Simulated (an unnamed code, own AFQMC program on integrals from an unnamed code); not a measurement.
# HBrF (doublet): quantum Monte Carlo beside coupled cluster at distance Br1–H2 along a hydrogen transfer = 1.588 Å, cc-pVTZ, part 2 of 2

unnamed code, Gaussian basis, and an in-house AFQMC program on its integrals; all values are calculated; cc-pVTZ, frozen cores. The steps go on from the part before.

**8. wB97M-V (unrestricted)**

Contents of in.yaml:

```yaml
crystal:
  periodic: [false, false, false]
  atoms:
    - {symbol: Br, position_ang: [0.000000, 0.000000, -1.400667]}
    - {symbol: H, position_ang: [0.000000, 0.000000, 0.187333]}
    - {symbol: F, position_ang: [0.000000, 0.000000, 1.213333]}
basis:
  gaussian: {orbitals: cc-pVTZ}
magnetization: {spin_polarized: true, initial_magnetization: 1}
hamiltonian: {xc: {name: wB97M-V}}
output: {orbitals: {seedname: orbitals}}
```

Run with:

```console
> dft run in.yaml --threads 1 --pin off --events-out ev --progress --plain --max-ram 8192MiB --backend cpu
```

The program printed (excerpt; [...] marks lines left out):

```text
Functional definition: wB97M-V
  name "wB97M-V"
  cite "Mardirossian & Head-Gordon, J. Chem. Phys. 144, 214110 (2016) doi:10.1063/1.4952647"
  cite "Becke, J. Chem. Phys. 107, 8554 (1997) doi:10.1063/1.475007"
  cite "Vydrov & Van Voorhis, J. Chem. Phys. 133, 244103 (2010) doi:10.1063/1.3521275"
  # Of w^i u^j: cxij and so on, Table III.
[...]
  gx(w, u) = 1 - cx + cx01*u + cx10*w
  gss(w, u) = css00 + css04*u^4 + css10*w + css20*w^2 + css43*w^4*u^3
  gos(w, u) = cos00 + cos10*w + (cos20 + cos21*u)*w^2 + (cos60 + cos61*u)*w^6
[...]
      + integral(e_c_pw_mod_opposite_spin*gos(b97_w_opposite, b97_u_opposite)) + vv10(b, c)
602 factors; their error is unknown
99 factors; integrals over basis functions are off by at most 4.6e-5 eV
[...]
mean field -72774.89901149 eV, -2674.4282100740 hartree, gradient 1.5e-6 eV, S^2 0.752536; 4 other end points of the search recorded, 0 dependent functions left out
reference -72774.89903630 eV, -2674.4282109856 hartree; 23, 22 occupied and 64, 65 virtual orbitals, 602 factors
Total energy: -72774.89903630 eV, -2674.4282109856 hartree
```

Wall time 32 s (1 thread of AMD EPYC 7R13 (Zen 3), shared host); peak memory 1.8 GiB.

From the report: ⟨S²⟩ of the determinant 0.753 (pure doublet: 0.75).

**9. B2PLYP (unrestricted)**

in.yaml, as its differences from that of step 8:

```diff
@@ -9,3 +9,3 @@
 magnetization: {spin_polarized: true, initial_magnetization: 1}
-hamiltonian: {xc: {name: wB97M-V}}
-output: {orbitals: {seedname: orbitals}}
+hamiltonian: {xc: {name: B2PLYP}}
+correlation: {electrons: outside_noble_gas}
```

Launched as before.

The program printed (excerpt; [...] marks lines left out):

```text
Functional definition: B2PLYP
  name "B2PLYP"
  cite "Grimme, J. Chem. Phys. 124, 034108 (2006) doi:10.1063/1.2148954"
  cite "Becke, Phys. Rev. A 38, 3098 (1988) doi:10.1103/PhysRevA.38.3098"
  cite "Lee, Yang & Parr, Phys. Rev. B 37, 785 (1988) doi:10.1103/PhysRevB.37.785"
[...]
550 factors; integrals over basis functions are off by at most 1.2e-3 eV
[...]
mean field -72763.18370816 eV, -2673.9976806174 hartree, gradient 5.2e-7 eV, S^2 0.754466; 2 other end points of the search recorded, 0 dependent functions left out
15 core orbitals not correlated: weight in the atoms' cores, before any rotation towards them, 1.000 or more for the frozen orbitals, at most 0.000 for the correlated occupied ones
reference -72763.18380453 eV, -2673.9976841592 hartree; 8, 7 occupied and 64, 65 virtual orbitals, 550 factors
second order -13.62029749 eV of doubles, -0.00000000 eV of singles
Total energy: -72766.86128486 eV, -2674.1328290684 hartree
```

It took 6 s on 1 thread of AMD EPYC 7R13 (Zen 3), shared host; peak memory 1.8 GiB.

From the report: ⟨S²⟩ of the determinant 0.754 (pure doublet: 0.75).

**10. Phaseless AFQMC, CISD trial on UHF**

It reads the integrals that the CCSD(T) run on this determinant wrote.

Run with:

```console
> afqmc ham --method phaseless --trial cisd --walkers 2500 --populations 20 --least-time 60 --time-step 0.005 --steps-per-block 50 --equilibration-blocks 28 --max-blocks 4000 --target-error 0.00023 --factor-cut 1e-05 --start spin_pure --seed 681 --release-times 0.24,0.51,0.99,1.5 --release-step 0.03 --release-every 4 --taylor-order 6
```

The program printed:

```text
orbitals 72  electrons 8 7  factors 486 of 550
reference energy -2672.44772236 Eh
CCSD correlation -0.43950543 Eh in 13 cycles, weight of the determinant in the CISD state 0.8876
energy of the start -2672.886731 Eh
 block  time / (1/Eh)  mean weight  energy / Eh
     1     0.250  1.0002  -2672.884570
     2     0.500  0.9998  -2672.890438
     3     0.750  1.0002  -2672.895559
     4     1.000  0.9999  -2672.896460
     5     1.250  0.9992  -2672.899761
     6     1.500  1.0002  -2672.899495
     7     1.750  0.9995  -2672.900196
     8     2.000  1.0004  -2672.899245
     9     2.250  1.0005  -2672.899226
    10     2.500  1.0008  -2672.898235
    11     2.750  0.9997  -2672.899945
    12     3.000  1.0000  -2672.901337
    13     3.250  0.9996  -2672.901466
    14     3.500  1.0001  -2672.900462
    15     3.750  1.0000  -2672.900429
    16     4.000  1.0006  -2672.900416
    17     4.250  1.0003  -2672.901201
    18     4.500  1.0003  -2672.902538
    19     4.750  1.0005  -2672.901834
    20     5.000  1.0002  -2672.901237
    21     5.250  1.0004  -2672.900866
    22     5.500  1.0003  -2672.902531
    23     5.750  1.0001  -2672.902550
    24     6.000  0.9996  -2672.902242
    25     6.250  1.0000  -2672.902748
    26     6.500  0.9997  -2672.902349
    27     6.750  0.9997  -2672.901466
    28     7.000  1.0001  -2672.902272
    29     7.250  1.0007  -2672.901678
    30     7.500  0.9995  -2672.900599
    31     7.750  0.9999  -2672.899999
    32     8.000  0.9995  -2672.900846
    33     8.250  1.0003  -2672.901095
    34     8.500  0.9996  -2672.899247
    35     8.750  1.0005  -2672.900464
    36     9.000  1.0009  -2672.901016
    37     9.250  0.9994  -2672.902143
    38     9.500  0.9996  -2672.901361
    39     9.750  0.9995  -2672.902729
    40    10.000  0.9996  -2672.902831
    41    10.250  0.9994  -2672.901520
    42    10.500  0.9997  -2672.899417
    43    10.750  0.9999  -2672.899842
    44    11.000  0.9995  -2672.899921
    45    11.250  1.0004  -2672.899239
    46    11.500  1.0007  -2672.901305
    47    11.750  1.0002  -2672.900831
    48    12.000  0.9999  -2672.900864
    49    12.250  0.9998  -2672.901157
    50    12.500  0.9997  -2672.900311
    51    12.750  0.9994  -2672.901144
    52    13.000  1.0000  -2672.902145
    53    13.250  1.0001  -2672.900274
    54    13.500  0.9992  -2672.901731
    55    13.750  1.0003  -2672.903294
    56    14.000  1.0003  -2672.900270
    57    14.250  1.0002  -2672.901314
    58    14.500  0.9990  -2672.901443
    59    14.750  0.9995  -2672.902573
    60    15.000  1.0005  -2672.899497
    61    15.250  1.0000  -2672.901844
    62    15.500  1.0003  -2672.902002
    63    15.750  1.0002  -2672.899162
    64    16.000  0.9994  -2672.899132
    65    16.250  0.9998  -2672.901233
    66    16.500  0.9997  -2672.898154
    67    16.750  0.9997  -2672.899474
    68    17.000  1.0000  -2672.899874
    69    17.250  0.9998  -2672.898108
    70    17.500  0.9996  -2672.899145
    71    17.750  1.0002  -2672.900327
    72    18.000  1.0005  -2672.900460
    73    18.250  0.9997  -2672.899111
    74    18.500  1.0002  -2672.902284
    75    18.750  1.0003  -2672.901516
    76    19.000  1.0004  -2672.899628
    77    19.250  0.9997  -2672.900076
    78    19.500  0.9997  -2672.899641
error from the spread of 20 populations
released: time / (1/Eh)  energy / Eh  error  mean overlap
  0.24  -2672.901211  0.000191  0.9926
  0.51  -2672.900835  0.000295  0.9944
  0.99  -2672.901003  0.000301  0.9829
  1.50  -2672.901598  0.000491  0.9593
energy -2672.900665 +/- 0.000203 Eh
```

Energy -72733.3324 ± 0.0055 eV. Caveats: constraint bias not in the error.

**11. Phaseless AFQMC, single-determinant trial on UHF**

It reads the integrals that the CCSD(T) run on this determinant wrote.

Run with:

```console
> afqmc ham --method phaseless --trial hf --walkers 2500 --populations 20 --least-time 40 --time-step 0.005 --steps-per-block 20 --equilibration-blocks 112 --max-blocks 4000 --target-error 0.00115 --factor-cut 1e-05 --start spin_pure --seed 6155 --taylor-order 6
```

The program printed:

```text
orbitals 72  electrons 8 7  factors 486 of 550
reference energy -2672.44772236 Eh
CCSD correlation -0.43950543 Eh in 13 cycles, weight of the determinant in the CISD state 0.8876
energy of the start -2672.447852 Eh
 block  time / (1/Eh)  mean weight  energy / Eh
     1     0.100  1.0038  -2672.624834
     2     0.200  1.0036  -2672.713886
     3     0.300  1.0043  -2672.767338
     4     0.400  1.0028  -2672.798675
     5     0.500  1.0032  -2672.823293
     6     0.600  1.0022  -2672.842910
     7     0.700  1.0009  -2672.859453
     8     0.800  1.0017  -2672.866810
     9     0.900  1.0014  -2672.881195
    10     1.000  1.0007  -2672.880317
    15     1.500  1.0003  -2672.891812
    22     2.200  0.9998  -2672.892458
    29     2.900  1.0005  -2672.904445
    36     3.600  1.0002  -2672.900006
    43     4.300  1.0002  -2672.898744
    50     5.000  0.9999  -2672.909434
    57     5.700  0.9996  -2672.905768
    64     6.400  1.0007  -2672.907719
    71     7.100  0.9994  -2672.911965
    78     7.800  0.9999  -2672.898569
    85     8.500  1.0001  -2672.900425
    92     9.200  0.9997  -2672.901877
    99     9.900  0.9999  -2672.893905
   106    10.600  1.0000  -2672.899945
   113    11.300  0.9995  -2672.914083
   120    12.000  0.9981  -2672.905436
   127    12.700  1.0004  -2672.902853
   134    13.400  1.0002  -2672.903705
   141    14.100  1.0006  -2672.916208
   148    14.800  0.9996  -2672.907087
   155    15.500  1.0006  -2672.898760
   162    16.200  1.0000  -2672.894481
   169    16.900  0.9998  -2672.896682
   176    17.600  1.0001  -2672.898567
   183    18.300  0.9993  -2672.908751
   190    19.000  0.9985  -2672.892524
   197    19.700  0.9986  -2672.909334
   204    20.400  1.0008  -2672.906836
   211    21.100  1.0001  -2672.902950
   218    21.800  0.9997  -2672.911016
   225    22.500  1.0005  -2672.907059
   232    23.200  0.9994  -2672.881736
   239    23.900  0.9979  -2672.899190
   246    24.600  0.9999  -2672.895597
   253    25.300  1.0005  -2672.902309
   260    26.000  1.0000  -2672.905231
   267    26.700  0.9986  -2672.903174
   274    27.400  1.0008  -2672.906567
   281    28.100  0.9998  -2672.919707
   288    28.800  1.0003  -2672.904845
error from the spread of 20 populations
energy -2672.903700 +/- 0.001110 Eh
```

Hardware: 1 × NVIDIA H100 80GB HBM3 with 2 threads of AMD EPYC 7R13 (Zen 3), shared host.

Energy -72733.4150 ± 0.0302 eV. Caveats: constraint bias not in the error.

**12. AFQMC on the ladder**

On the UHF determinant, counted from CCSDT(Q) (a yardstick, not exact):

| level | energy (eV) | from CCSDT(Q) (meV) | statistical error (meV) |
| --- | --- | --- | --- |
| HF | -72721.0072 | +12342.7 |  |
| MP2 | -72732.4652 | +884.6 |  |
| CCSD | -72732.9667 | +383.1 |  |
| CCSD(T) | -72733.3195 | +30.3 |  |
| CCSDT(Q) | -72733.3499 | 0.0 |  |
| Phaseless AFQMC, CISD trial, step 0.005, 2500 walkers | -72733.3324 | +17.5 | 5.5 |
| Phaseless AFQMC, single-determinant trial, step 0.005, 2500 walkers | -72733.4150 | -65.1 | 30.2 |

The functionals' totals stand on their own zeros and serve differences with other points: PBE -72766.755 eV; r2SCAN -72778.216 eV; PBE0 -72768.991 eV; B3LYP -72780.598 eV; wB97M-V -72774.899 eV; B2PLYP -72766.861 eV.

**13. Summary of results**

The summary covers parts 1 to 2.

| quantity | value |
| --- | --- |
| CCSD(T) on UHF from CCSDT(Q) | +30.3 meV |
| Phaseless AFQMC, CISD trial on UHF from CCSDT(Q) | +17.5 ± 5.5 meV |
| Phaseless AFQMC, single-determinant trial on UHF from CCSDT(Q) | -65.1 ± 30.2 meV |

On UHF the phaseless walk with the CISD trial lies +17.5 meV from CCSDT(Q), 3 times its error bar. Error bars are statistical and leave out the constraint, the time step and what remains of the start.
